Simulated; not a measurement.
Crystal: LaBi.

```
Bi La
1.0
     0.00000    3.28250    3.28250
     3.28250    0.00000    3.28250
     3.28250    3.28250    0.00000
Bi La
1 1
Direct
  0.50000 0.50000 0.50000
  0.00000 0.00000 0.00000
```

```yaml
Program: an electronic-structure code
Task: relaxation of cell and atoms
Functional: exchange-only PBE
Potentials_or_basis: built-in PAW
Cutoff: "420 eV (not typed: the program's choice for these potentials)"
k_mesh: 7 × 7 × 7
Occupations: fermi-dirac, width 0.05 eV
Spin: no spin polarisation
```

At the start: volume 35.37 Å³/atom.

Q: How do energy, volume and symmetry change on relaxing?

A: It ends after 8 steps and the volume is 43.50 Å³/atom (+23.0 %); space group Fm-3m (No. 225, to 0.05 Å).

The path:
```csv
step,energy change (eV),largest force (eV/Å),volume (Å³)
1,0.0000,0.0000,70.74
2,-0.4023,0.0000,81.59
3,-0.4364,0.0000,85.44
4,-0.4386,0.0000,87.06
5,-0.4387,0.0000,86.87
6,-0.4417,0.0000,86.87
7,-0.4417,0.0000,87.01
8,-0.4417,0.0000,87.01
```

Final structure:
```xyz
2
Lattice="0.0000 3.5170 3.5170 3.5170 0.0000 3.5170 3.5170 3.5170 0.0000" Properties=species:S:1:pos:R:3 pbc="T T T"
Bi    3.5170    3.5170    3.5170
La    0.0000    0.0000    0.0000
```

Caveat: the volume moved by over 15 %; the plane-wave basis is chosen anew once the cell has moved, so the energies of steps on either side of that aren't comparable; the volume moved by +23 % from the deposited cell, more than functionals usually miss; the PAW data sets come from PBE, with cores solved anew for the run's functional, which leaves a small shift of forces and pressure.

The run behind this (2 atoms in its input) took 7.2 s (wall time) on 2 threads of AMD EPYC 7B13 (Zen 3), with a peak memory of 0.48 GiB. Command: `dft run input.yaml --threads 2 --pin off --max-ram 5120MiB --backend cpu --events-out ev --progress --plain --runs-dir out`. The host was shared, and the program was a development build.
